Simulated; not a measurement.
# HfO2: symmetry broken, then relaxed, part 4 of 4

The task, for HfO2: break the symmetry and see whether a relaxation comes back and disturb the structure and relax it again.

DFT r2SCAN, scalar-relativistic, plane waves, PAW. The steps go on from the part before.

## Step 9: What came out

What follows sums up all 4 parts. Changes of volume or cell count from the first structure of part 1.

| quantity | value |
| --- | --- |
| cost of the disturbance (symmetry broken, then relaxed, step 3) | 44.1 meV/atom |
| end of the relaxation, from the reference (symmetry broken, then relaxed, step 3) | -0.0 meV/atom |
| final space group (symmetry broken, then relaxed, step 3) | P4_2/mnm (tolerance 0.05 Å; reference P4_2/mnm) |
| volume change (symmetry broken, then relaxed, step 3) | -0.01 % |
| cost of the disturbance (symmetry broken, then relaxed, step 6) | 43.5 meV/atom |
| end of the relaxation, from the reference (symmetry broken, then relaxed, step 6) | +0.0 meV/atom |
| final space group (symmetry broken, then relaxed, step 6) | P4_2/mnm (tolerance 0.05 Å; reference P4_2/mnm) |
| volume change (symmetry broken, then relaxed, step 6) | -0.00 % |

In words: Symmetry broken, then relaxed, step 3: it comes back to the reference (within 1.5 meV/atom), so the structure resists this disturbance. Symmetry broken, then relaxed, step 6: the relaxation returns to the undisturbed structure, within 1.5 meV/atom: a sign of a true local minimum against this disturbance. These runs have no spin-orbit coupling; with Hf it would split and shift bands.

Wall time of the runs with 6 atoms in the input, where recorded: r2SCAN single point (3 runs), 23 to 55 s each on 1 to 2 threads; r2SCAN cell relaxation (3 runs), 70 s to 5.3 min each on 2 threads. They ran on Arm Neoverse V1 or Intel Xeon Platinum 8175M (Skylake/Cascade Lake). Each time covers all that its run computed. The hosts were shared with other jobs. The program was a development build.
